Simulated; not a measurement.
# TiGa2: one candidate of a structure search, part 3 of 4

Aim: relax a trial structure of TiGa2 and see where it ends.

DFT PBE, scalar-relativistic, plane waves, PAW.

## (4) Spin check on a coarse mesh

The input, input.yaml:

```yaml
crystal:
  lattice:
    - [3.7798289823, 0.0, 0.0]
    - [0.0, 3.7798289823, 0.0]
    - [0.0, 0.0, 6.8953549448]
  atoms:
    - { symbol: Ti, position: [0.5, 0.0, 0.320849993], spin: 1.0 }
    - { symbol: Ti, position: [0.0, 0.5, 0.679150007], spin: 1.0 }
    - { symbol: Ga, position: [0.0, 0.0, 0.0] }
    - { symbol: Ga, position: [0.5, 0.5, 0.0] }
    - { symbol: Ga, position: [0.0, 0.5, 0.3031405984] }
    - { symbol: Ga, position: [0.5, 0.0, 0.6968594016] }
basis:
  ecutwfc: 420
kpoints:
  mp_grid: { grid: [4, 4, 4] }
hamiltonian:
  xc: pbe
scf:
  occupations: { method: gaussian, width: 0.1 }
  lower_state_search: "off"
output:
  forces: true
  stress: true
  eigenvalues: true
  populations: true
magnetization:
  spin_polarized: true
```

Started as:

```bash
dft run input.yaml --threads 1 --pin off --max-ram 2560MiB --backend cpu --events-out ev --progress --plain --runs-dir out
```

What it wrote (excerpt; [...] marks lines left out):

```text
[...]
SCF converged after 17 iterations
Magnetization: -0.0000 μB (38.0000 up, 38.0000 down)
Absolute magnetization: 0.0000 μB (∫|ρ↑−ρ↓|, with the PAW one-centre terms)
Spin contamination: 0.0000 ħ² per cell (⟨S²⟩ above its minimum at these occupations)
[...]
        0.000000       0.000000       0.020178
  P = ⅓ Tr σ = -0.0064 GPa (-0.064 kbar)
--- Band table (eV; the first three rows and the last of 36) ---
[...]
--- Löwdin populations: 6 sites ---
  site symbol       q [e]    m [muB]
     0     Ti     11.3017    -0.0000
     1     Ti     11.3017    -0.0000
     2     Ga     13.1847     0.0000
     3     Ga     13.1847     0.0000
     4     Ga     13.4377     0.0000
     5     Ga     13.4377     0.0000
  spilling = 0.001996 (of n_electrons = 76.000000)
```

Run time: 24 s. Hardware: 1 thread of Arm Neoverse V1, shared host; peak memory 0.43 GiB.

Site by site:

| atom | Löwdin electrons |
| --- | --- |
| Ti1 | 11.30 |
| Ti2 | 11.30 |
| Ga3 | 13.18 |
| Ga4 | 13.18 |
| Ga5 | 13.44 |
| Ga6 | 13.44 |

The Löwdin counts miss 0.15 of the 76 electrons, which the atomic orbitals do not span, so they are no charges.

The same cell is solved with trial moments on Ti. The largest site moment that stays is 0.00 μB and the cell's total 0.00 μB. The workflow keeps spin only above 0.25 μB on a site, so the next run goes without spin.

(Continued in part 4 of 4.)
